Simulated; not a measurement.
Program: an electronic-structure code.

input.yaml

```yaml
crystal:
  lattice:
    - [5.557859, 0.0, 0.0]
    - [2.77893, 4.813247, 0.0]
    - [0.0, 0.0, 18.672466]
  atoms:
    - { symbol: Mg, position: [0.0, 0.0, 0.0535548] }
    - { symbol: O, position: [0.3333333, 0.8333333, 0.1143123] }
    - { symbol: Mg, position: [0.0, 0.5, 0.0535548] }
    - { symbol: O, position: [0.3333333, 0.3333333, 0.1143123] }
    - { symbol: Mg, position: [0.5, 0.0, 0.0535548] }
    - { symbol: O, position: [0.8333333, 0.8333333, 0.1143123] }
    - { symbol: Mg, position: [0.5, 0.5, 0.0535548] }
    - { symbol: O, position: [0.8333333, 0.3333333, 0.1143123] }
    - { symbol: Mg, position: [0.64192169, 0.61924045, 0.19415378] }
    - { symbol: O, position: [0.9795977, 0.47777434, 0.2479834] }
    - { symbol: Mg, position: [0.6493743, 0.14514626, 0.1940028] }
    - { symbol: O, position: [0.96219414, 1.00738005, 0.26014241] }
    - { symbol: Mg, position: [0.15246661, 0.62421601, 0.19476205] }
    - { symbol: O, position: [0.47014727, 0.50184615, 0.26520146] }
    - { symbol: Mg, position: [0.14118178, 0.14493029, 0.18929754] }
    - { symbol: O, position: [0.47305556, 0.98338578, 0.24937848] }
    - { symbol: Mg, position: [0.30484242, 0.35694834, 0.34254589] }
    - { symbol: O, position: [0.65657471, 0.20265319, 0.39997928] }
    - { symbol: Mg, position: [0.32251242, 0.85279961, 0.32341453] }
    - { symbol: O, position: [0.6387541, 0.70328285, 0.38568658] }
    - { symbol: Mg, position: [0.81424626, 0.3329814, 0.32562904] }
    - { symbol: O, position: [0.14313316, 0.1706119, 0.39604207] }
    - { symbol: Mg, position: [0.79143886, 0.873673, 0.3320893] }
    - { symbol: O, position: [0.13589312, 0.73425979, 0.39212318] }
    - { symbol: Au, position: [0.47004891, 0.56498506, 0.46012827], spin: 1.0 }
magnetization:
  spin_polarized: true
basis:
  ecutwfc: 420.0
kpoints:
  mp_grid: { grid: [2, 2, 1] }
hamiltonian:
  xc: pbe
  pseudopotentials: { kind: paw, paw: { folder: soft_1 } }
scf:
  occupations: { method: fermi_dirac, width: 0.02 }
  lower_state_search: "off"
  max_iter: 91
md:
  timestep: -0.5
  n_steps: 25
  ensemble: nvt_nose_hoover
  temperature: 1400.0
  initial_velocities: maxwell_boltzmann
  seed: 244487
  nose_hoover: { tau: 5.0, chain_length: 1 }
  constraints: [{ sites: [0, 1, 2, 3, 4, 5, 6, 7] }]
```

Launched with:

```bash
$ dft run input.yaml --threads 4 --pin off --max-ram 10240MiB --backend cpu --events-out ev --progress --plain --runs-dir out
```

Problem. What happens when this is run?

Solution. The input was rejected before any iteration.

```
Error: invalid value for `md.timestep`: must be finite and > 0; got -0.5 fs
```

The PBE dynamics run behind this (25 atoms in its input) lasted 0.03 s of wall time on 4 threads of Arm Neoverse V1. The host was shared, and the program was a development build.
